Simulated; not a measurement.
# Ta2Se3: bonding charge in real space, part 3 of 3

Aim: see in Ta2Se3 how the density differs from that of free atoms, which states sit where, how expansion changes the bonding charge, how the functional moves the density and how the density follows a moved atom. The geometry is as listed and is not relaxed.

DFT r2SCAN, scalar-relativistic, plane waves, PAW.

### Step 6. The same cell with LDA

input.yaml reads:

```yaml
crystal:
  lattice:
    - [6.6238226306, 0.0, 0.0]
    - [0.0, 3.42564383, 0.0]
    - [-2.3150783561, 0.0, 8.9822369451]
  atoms:
    - { symbol: Ta, position: [0.11310352, 0.75, 0.63297809] }
    - { symbol: Ta, position: [0.88689648, 0.25, 0.36702191] }
    - { symbol: Ta, position: [0.32471343, 0.75, 0.00098772] }
    - { symbol: Ta, position: [0.67528657, 0.25, 0.99901228] }
    - { symbol: Se, position: [0.72836065, 0.75, 0.51194436] }
    - { symbol: Se, position: [0.27163935, 0.25, 0.48805564] }
    - { symbol: Se, position: [0.96733398, 0.75, 0.15770394] }
    - { symbol: Se, position: [0.03266602, 0.25, 0.84229606] }
    - { symbol: Se, position: [0.47561913, 0.25, 0.20496169] }
    - { symbol: Se, position: [0.52438087, 0.75, 0.79503831] }
basis:
  ecutwfc: 420
  fft_grid_basis: typed
kpoints:
  mp_grid: { grid: [4, 8, 4] }
hamiltonian:
  xc: lda
scf:
  occupations: { method: gaussian, width: 0.05 }
output:
  forces: true
  stress: true
  eigenvalues: true
  bader: true
  write_density: true
  volumetric_format: npy
```

Run with:

```sh
dft run input.yaml --threads 2 --pin off --max-ram 5120MiB --backend cpu --events-out ev --progress --plain --runs-dir out
```

The log of the run:

```text
Warning: RAYON_NUM_THREADS=2 ignored (pool sized by the plan → 2); use --threads N
Engine: dft, x86_64-unknown-linux-gnu
Pseudopotentials: kind: paw
Pseudopotential: Ta, paw, valence charge 13, recommended cutoff 420 eV (normal), Ta.paw
Pseudopotential: Se, paw, valence charge 16, recommended cutoff 420 eV (normal), Se.paw
Functional definition: SPW92
  exchange = slater_x
  correlation = pw_c
Crystal: 10 atoms, lattice volume = 203.815 Å³
Basis set: ecut = 420 eV, 4001 PW (Γ)
Bands: 89, of which v1, the nominal top of the filled ones, is band 74 counted from 1 (73 counted from 0)
Symmetry: 4 space group operations
Space group: P21/m (ITA 11), of the structure as read, at distance tolerance 5.9e-5 Å
k-points: 50 of 128
Non-local potential: Ta, projectors of the file, l = 0: 3, l = 1: 2, l = 2: 2, l = 3: 1
Non-local potential: Se, projectors of the file, l = 0: 2, l = 1: 2, l = 2: 3, l = 3: 1
PAW form: soft (Blöchl's): semilocal exchange-correlation on the pseudo side does not see the compensation charge
PAW frozen core: Ta, regenerated for the run's functional, and the local potential with it (the file was generated under x = pbe(κ = 0.804, μ = 0.2195149727645171), c = pbe(β = 0.06672455060314922))
PAW frozen core: Se, regenerated for the run's functional, and the local potential with it (the file was generated under x = pbe(κ = 0.804, μ = 0.2195149727645171), c = pbe(β = 0.06672455060314922))
PAW one-centre angular grid: Ta, 590 points (default); XC on 64 Gauss nodes
PAW one-centre angular grid: Se, 590 points (default); XC on 64 Gauss nodes
Initial density: superposition of atomic densities (neutral atoms: chi_scale 0, normalization atom), corrected by the library's trained network
Initial wavefunctions: pseudopotential atomic-orbital guess
Functional: x = slater, c = lda
SCF iter   1: F=—  HF=-71037.855780 eV  |F-HF|=—  |Δ(HF+E_count)|=         —  Δρ=6.19e-3  dr2=1.07e-1  ethr=1.77e-3  ⟨swp⟩=5.6  Hψ=17248  notcnv=0  defer=77
preconditioner: auto → LDOS  [metal: Δε(μ)=0.010 eV  Ē_g=8.179 eV  σ=0.050 eV  W_gap=0.11  n_scr=56 (ndim 8)  ℏωp=19.5 eV  f_vac=0.016  D(μ)=4.77/eV (n_scr^D=24)  β→1.0]
SCF iter   2: F=—  HF=-71037.844874 eV  |F-HF|=—  |Δ(HF+E_count)|=   1.09e-2  Δρ=2.30e-3  dr2=2.26e-2  ethr=7.23e-5  ⟨swp⟩=3.0  Hψ=8841  notcnv=0  defer=464
SCF iter   3: F=—  HF=-71037.839769 eV  |F-HF|=—  |Δ(HF+E_count)|=   5.10e-3  Δρ=7.25e-4  dr2=2.90e-3  ethr=1.53e-5  ⟨swp⟩=2.0  Hψ=7770  notcnv=0  defer=464
SCF iter   4: F=—  HF=-71037.839122 eV  |F-HF|=—  |Δ(HF+E_count)|=   6.47e-4  Δρ=1.87e-4  dr2=1.71e-4  ethr=1.96e-6  ⟨swp⟩=2.3  Hψ=6122  notcnv=0  defer=464
SCF iter   5: F=—  HF=-71037.839101 eV  |F-HF|=—  |Δ(HF+E_count)|=   2.15e-5  Δρ=4.84e-5  dr2=5.52e-6  ethr=1.16e-7  ⟨swp⟩=2.0  Hψ=5033  notcnv=0  defer=464
SCF iter   6: F=—  HF=-71037.839197 eV  |F-HF|=—  |Δ(HF+E_count)|=   9.59e-5  Δρ=1.36e-5  dr2=5.04e-7  ethr=3.73e-9  ⟨swp⟩=2.0  Hψ=7555  notcnv=0  defer=462
SCF iter   7: F=-71037.839197 eV  HF=-71037.839197 eV  |F-HF|=1.23e-8  |Δ(HF+E_count)|=   6.92e-8  Δρ=4.09e-6  dr2=3.06e-8  ethr=6.76e-11  ⟨swp⟩=9.3  Hψ=20065  notcnv=0
SCF 1 converged in 7 iterations: F = -71037.839197 eV  dr2 = 3.06e-8
SCF converged after 7 iterations
Free energy (F): -71037.839197 eV
Harris-Foulkes:  -71037.839197 eV  (|F-HF|=1.23e-8)
Internal energy: -71037.833259 eV  (E = F + TS)
E sigma→0 (E₀):  -71037.836228 eV
Entropy (-TS):   -0.005938 eV (-0.594 meV/atom)
Fermi energy:    13.294327 eV
--- Per-component energies (eV) ---
  E_band       = -2635.342160
  E_kinetic    = 2186.094810
  E_local      = -16327.263910  (includes V_loc(G=0)·N_el)
  E_nonlocal   = -3452.136357
  E_hartree    = 7782.318638
  E_xc         = -1492.541814
  E_vxc        = -1412.166766  (∫ρ·V_xc dr)
  E_paw        = -43559.093011  (= ΣΔE_a)
  E_vpaw       = 805.498935  (= ΣTr[D̂ρ^β])
  E_aug_tail   = -0.003031  (compensation charges beyond the density's cutoff)
  E_ewald      = -16189.548368
  E_core_change = 14.339785  (= ΣΔE_core)
  E_smearing   = -0.005938  (= −TS)
  E_closure    = -0.000000  (closes the sum)
  Σ components = -71037.839197   (vs F -71037.839197, Δ=0.00e0)
--- Forces (eV/Å), atoms counted from 1 ---
  atom   1  Ta     0.04237239    -0.00000000     0.20999749
  atom   2  Ta    -0.04237239     0.00000000    -0.20999749
  atom   3  Ta    -0.18838867     0.00000000    -0.16243825
  atom   4  Ta     0.18838867    -0.00000000     0.16243825
  atom   5  Se     0.12659792     0.00000000    -0.01641116
  atom   6  Se    -0.12659792    -0.00000000     0.01641116
  atom   7  Se    -0.12571218     0.00000000     0.01505084
  atom   8  Se     0.12571218     0.00000000    -0.01505084
  atom   9  Se     0.19136118     0.00000000    -0.08873718
  atom  10  Se    -0.19136118    -0.00000000     0.08873718
  max |Σ_I F_I| component: 5.55e-17 eV/Å
--- Stress (GPa, compression-positive) ---
       -5.750604       0.000000      -0.041409
        0.000000      -6.731199       0.000000
       -0.041409       0.000000      -6.474637
  P = ⅓ Tr σ = -6.3188 GPa (-63.188 kbar)
--- Band table (eV; the first three rows and the last of 50) ---
  k-point 0: bands = ["-55.1033", "-55.0824", "-55.0530", "-55.0083", "-35.1973", "-35.1966", "-35.1915", "-35.1914", "-35.1840", "-35.1838", "-35.1825", "-35.1821", "-35.1773", "-35.1772", "-35.0617", "-35.0610", "-35.0551", "-35.0550", "-35.0426", "-35.0424", "-35.0344", "-35.0344", "-35.0313", "-35.0312", "-34.7599", "-34.7595", "-34.7512", "-34.7510", "-34.7407", "-34.7397", "-34.7370", "-34.7362", "-34.7332", "-34.7323", "-21.7998", "-21.7722", "-21.6563", "-21.6544", "-21.6161", "-21.6060", "-21.5523", "-21.5273", "-21.5096", "-21.4573", "-21.4130", "-21.3173", "-1.9132", "-0.7744", "-0.6605", "-0.5473", "-0.3855", "-0.1044", "6.4664", "6.6897", "7.2106", "7.3900", "8.2838", "8.4107", "9.1146", "9.7144", "9.9293", "9.9779", "10.1769", "10.5021", "10.7709", "10.9143", "11.1177", "11.3969", "11.4229", "11.9929", "12.3431", "12.4305", "12.4460", "12.9480", "13.4301", "13.6137", "14.0026", "14.1375", "14.3593", "15.7210", "15.7823", "15.8445", "15.8870", "15.9278", "16.2333", "16.4299", "16.8821", "16.9874", "17.0198"]
  k-point 1: bands = ["-55.1033", "-55.0824", "-55.0530", "-55.0083", "-35.1973", "-35.1966", "-35.1915", "-35.1914", "-35.1840", "-35.1838", "-35.1825", "-35.1821", "-35.1773", "-35.1772", "-35.0617", "-35.0610", "-35.0551", "-35.0550", "-35.0426", "-35.0424", "-35.0344", "-35.0344", "-35.0313", "-35.0312", "-34.7599", "-34.7595", "-34.7512", "-34.7510", "-34.7407", "-34.7397", "-34.7370", "-34.7362", "-34.7332", "-34.7323", "-21.7995", "-21.7771", "-21.6542", "-21.6431", "-21.6165", "-21.6079", "-21.5520", "-21.5276", "-21.5223", "-21.4510", "-21.4131", "-21.3173", "-1.8247", "-1.1528", "-0.5585", "-0.4815", "-0.2377", "-0.1042", "6.3706", "6.5138", "6.9271", "7.8693", "8.3530", "8.5710", "9.2590", "9.9028", "9.9102", "9.9551", "10.1367", "10.5468", "10.6200", "10.8863", "10.9422", "11.1582", "11.4448", "11.7465", "12.2246", "12.3073", "12.6771", "13.1275", "13.4133", "13.6679", "13.8540", "14.2141", "14.5214", "15.4922", "15.5349", "15.6593", "16.1066", "16.2376", "16.3428", "16.6790", "16.7497", "17.0348", "17.3165"]
  k-point 2: bands = ["-55.1033", "-55.0824", "-55.0530", "-55.0083", "-35.1973", "-35.1966", "-35.1915", "-35.1914", "-35.1840", "-35.1838", "-35.1825", "-35.1821", "-35.1773", "-35.1772", "-35.0617", "-35.0610", "-35.0551", "-35.0550", "-35.0426", "-35.0424", "-35.0344", "-35.0344", "-35.0313", "-35.0312", "-34.7599", "-34.7595", "-34.7512", "-34.7510", "-34.7407", "-34.7397", "-34.7370", "-34.7362", "-34.7332", "-34.7323", "-21.7991", "-21.7816", "-21.6539", "-21.6236", "-21.6170", "-21.6153", "-21.5518", "-21.5352", "-21.5275", "-21.4462", "-21.4131", "-21.3173", "-1.6311", "-1.4753", "-0.5648", "-0.4587", "-0.1082", "-0.0949", "6.1816", "6.4035", "7.0826", "7.6305", "8.6000", "9.1539", "9.3511", "9.8456", "9.8919", "9.9352", "10.2336", "10.2612", "10.5893", "10.8500", "10.9008", "10.9704", "11.4293", "11.4995", "12.1546", "12.1896", "12.9071", "13.2192", "13.3979", "13.6853", "13.6906", "14.2891", "14.8568", "15.2026", "15.6296", "15.6990", "15.8403", "16.1957", "16.4983", "16.7093", "16.9418", "17.0035", "17.5339"]
  k-point 49: bands = ["-55.0883", "-55.0883", "-55.0261", "-55.0261", "-35.1976", "-35.1976", "-35.1893", "-35.1893", "-35.1845", "-35.1845", "-35.1823", "-35.1823", "-35.1767", "-35.1767", "-35.0613", "-35.0613", "-35.0551", "-35.0551", "-35.0429", "-35.0429", "-35.0350", "-35.0350", "-35.0287", "-35.0287", "-34.7601", "-34.7601", "-34.7497", "-34.7497", "-34.7391", "-34.7391", "-34.7367", "-34.7367", "-34.7332", "-34.7332", "-21.8258", "-21.8258", "-21.8086", "-21.8086", "-21.6106", "-21.6106", "-21.5439", "-21.5439", "-21.4961", "-21.4961", "-21.3859", "-21.3859", "-0.3270", "-0.3270", "-0.1552", "-0.1552", "0.1553", "0.1553", "6.4975", "6.4975", "7.0082", "7.0082", "8.0717", "8.0717", "8.8902", "8.8902", "9.3099", "9.3099", "9.6215", "9.6215", "9.9123", "9.9123", "10.0755", "10.0755", "10.7850", "10.7850", "11.4786", "11.4786", "12.4656", "12.4656", "14.3466", "14.3466", "15.1231", "15.1231", "15.7170", "15.7170", "16.0158", "16.0158", "16.3323", "16.3323", "16.8088", "16.8088", "17.0241", "17.0241", "17.5267"]
--- Bader charges: 10 sites ---
  site symbol  charge [e]  shift [e]
     0     Ta      1.2649     0.0044
     1     Ta      1.2649     0.0044
     2     Ta      1.1487     0.0042
     3     Ta      1.1486     0.0042
     4     Se     -0.7312     0.0033
     5     Se     -0.7312     0.0033
     6     Se     -0.9014     0.0016
     7     Se     -0.9014     0.0016
     8     Se     -0.7810     0.0036
     9     Se     -0.7810     0.0036
  estimated error of the sums over rays = 8.0e-4 e
```

Run time: 1.7 min. Hardware: 2 threads of Intel Xeon Platinum 8259CL at 2.50GHz (Skylake/Cascade Lake), shared host; peak memory 1 GiB.

Density with LDA less that of the base run, valid outside the PAW spheres.

The difference in a lattice plane of the grid's cell (edges 6.62 and 9.28 Å, at 0.250 of the third edge), which holds Ta and Se.

Values in 10⁻³ e/Å³, 12 rows by 8 columns:
```
 -3.42  -4.38  -5.34  -2.48  11.32  -6.50  24.39  -3.12
-12.54  14.69  -1.26   3.17   4.82   4.24   5.45 -13.56
 -4.19 -11.04   3.14   3.26   2.65   2.17   1.81  -6.29
 -1.62   2.18  -0.70   1.27   2.49   1.41   1.56   2.04
 -3.61  -4.86  -8.46  -6.24   0.54   2.08   2.45   3.19
 -1.33  -3.87 -22.55   1.18   0.09   3   3.24  11.34
 19.92 -12.52  10.01  -7.47   3.39   4.59   9.05  -4.46
 -2.97  -3.47  -0.65   1.66  -7.72  -2.52  16.28  27.95
  9.55   3.15   1.85  -4.90   7.07 -11.59   6.56  14.62
  2.46   2.43  -1.35   9.73  15.30 -12.12   0.78   0.75
  3.87   3.25   1.51  -7.53  -5.18  17.27   5.97  11.54
  0.79  -2.90   2.40  -3.22   2.42  24.82 -24.40  12.66
```
Columns run along the first of these edges and rows up along the second, over one cell in 8 and 12 even steps from the bottom left corner. Atoms in the plane (fractional): Ta at (0.89, 0.37), Ta at (0.68, 1.00), Se at (0.27, 0.49), Se at (0.03, 0.84), Se at (0.48, 0.20).

*What differs between the two levels of theory?*

LDA has more density at the edge of the Ta core regions (up to 0.02 e/Å³) and less at the edge of the Se core regions (by 0.02 e/Å³). Bader charges are Ta +1.31 to +1.46 and Se −1.04 to −0.84 e with r2SCAN and Ta +1.15 to +1.26 and Se −0.90 to −0.73 e with LDA.

### Step 7. Moving Ta3 by 0.10 Å

The shift is (0.000, 0.100, 0.000) Å; all periodic copies of the atom move with it.

input.yaml reads:

```yaml
crystal:
  lattice:
    - [6.6238226306, 0.0, 0.0]
    - [0.0, 3.42564383, 0.0]
    - [-2.3150783561, 0.0, 8.9822369451]
  atoms:
    - { symbol: Ta, position: [0.11310352, 0.75, 0.63297809] }
    - { symbol: Ta, position: [0.88689648, 0.25, 0.36702191] }
    - { symbol: Ta, position: [0.32471343, 0.7791915929, 0.00098772] }
    - { symbol: Ta, position: [0.67528657, 0.25, 0.99901228] }
    - { symbol: Se, position: [0.72836065, 0.75, 0.51194436] }
    - { symbol: Se, position: [0.27163935, 0.25, 0.48805564] }
    - { symbol: Se, position: [0.96733398, 0.75, 0.15770394] }
    - { symbol: Se, position: [0.03266602, 0.25, 0.84229606] }
    - { symbol: Se, position: [0.47561913, 0.25, 0.20496169] }
    - { symbol: Se, position: [0.52438087, 0.75, 0.79503831] }
basis:
  ecutwfc: 500
  fft_grid_basis: typed
kpoints:
  mp_grid: { grid: [4, 8, 4] }
hamiltonian:
  xc: r2scan
scf:
  occupations: { method: gaussian, width: 0.05 }
output:
  forces: true
  stress: true
  eigenvalues: true
  bader: true
  write_density: true
  volumetric_format: npy
```

Run with:

```sh
dft run input.yaml --threads 2 --pin off --max-ram 5120MiB --backend cpu --events-out ev --progress --plain --runs-dir out
```

The log of the run (excerpt; [...] marks lines left out):

```text
Warning: RAYON_NUM_THREADS=2 ignored (pool sized by the plan → 2); use --threads N
[...]
[... 4 set-up lines as earlier in the session ...]
[...]
Crystal: 10 atoms, lattice volume = 203.815 Å³
[...]
--- Band table (eV; the first three rows and the last of 68) ---
[...]
--- Bader charges: 10 sites ---
  site symbol  charge [e]  shift [e]
     0     Ta      1.4570     0.0049
     1     Ta      1.4577     0.0049
     2     Ta      1.3095     0.0046
     3     Ta      1.3106     0.0047
     4     Se     -0.8383     0.0034
     5     Se     -0.8379     0.0034
     6     Se     -1.0373     0.0021
     7     Se     -1.0359     0.0021
     8     Se     -0.8911     0.0039
     9     Se     -0.8943     0.0040
  estimated error of the sums over rays = 6.2e-4 e
```

Run time: 3.5 min. Hardware: 2 threads of Intel Xeon Platinum 8259CL at 2.50GHz (Skylake/Cascade Lake), shared host; peak memory 1.6 GiB.

Change of the density less the rigid motion of the neutral atom's own density.

About 0.16 e is rearranged in the cell. The largest gain outside the cores, 0.03 e/Å³, lies at the edge of the Ta core regions, and the largest loss, 0.03 e/Å³, at the edge of the Ta core regions.

The force on it changes by 0.99 eV/Å along the move, against it: a stiffness of about 9.9 eV/Å² for this sublattice shift.

### Step 8. Outcome

This closing draws on all 3 parts.

| quantity | value |
| --- | --- |
| gap on the mesh | none (metal) |
| pressure | -0.3 GPa |
| Bader charges | Ta +1.31 to +1.46, Se -1.04 to -0.84 e |
| the states at the Fermi level | Ta 5d (80 %) and Se 4p (20 %) |
| at 106 % volume | -7.1 GPa, gap none (metal), Bader Ta +1.31 to +1.47, Se -1.04 to -0.84 e |
| with LDA | gap none (metal), -6.3 GPa, 1.7 min against 3.3 min |
| stiffness against the shift of Ta3 | 9.9 eV/Å² |

In words: Se–Ta goes from 2.52 to 2.56 Å with the volume, and the deformation density at its midpoint stays at +0.08 e/Å³. LDA has more density at the edge of the Ta core regions (up to 0.02 e/Å³) and less at the edge of the Se core regions (by 0.02 e/Å³). Spin-orbit coupling is left out for Ta.
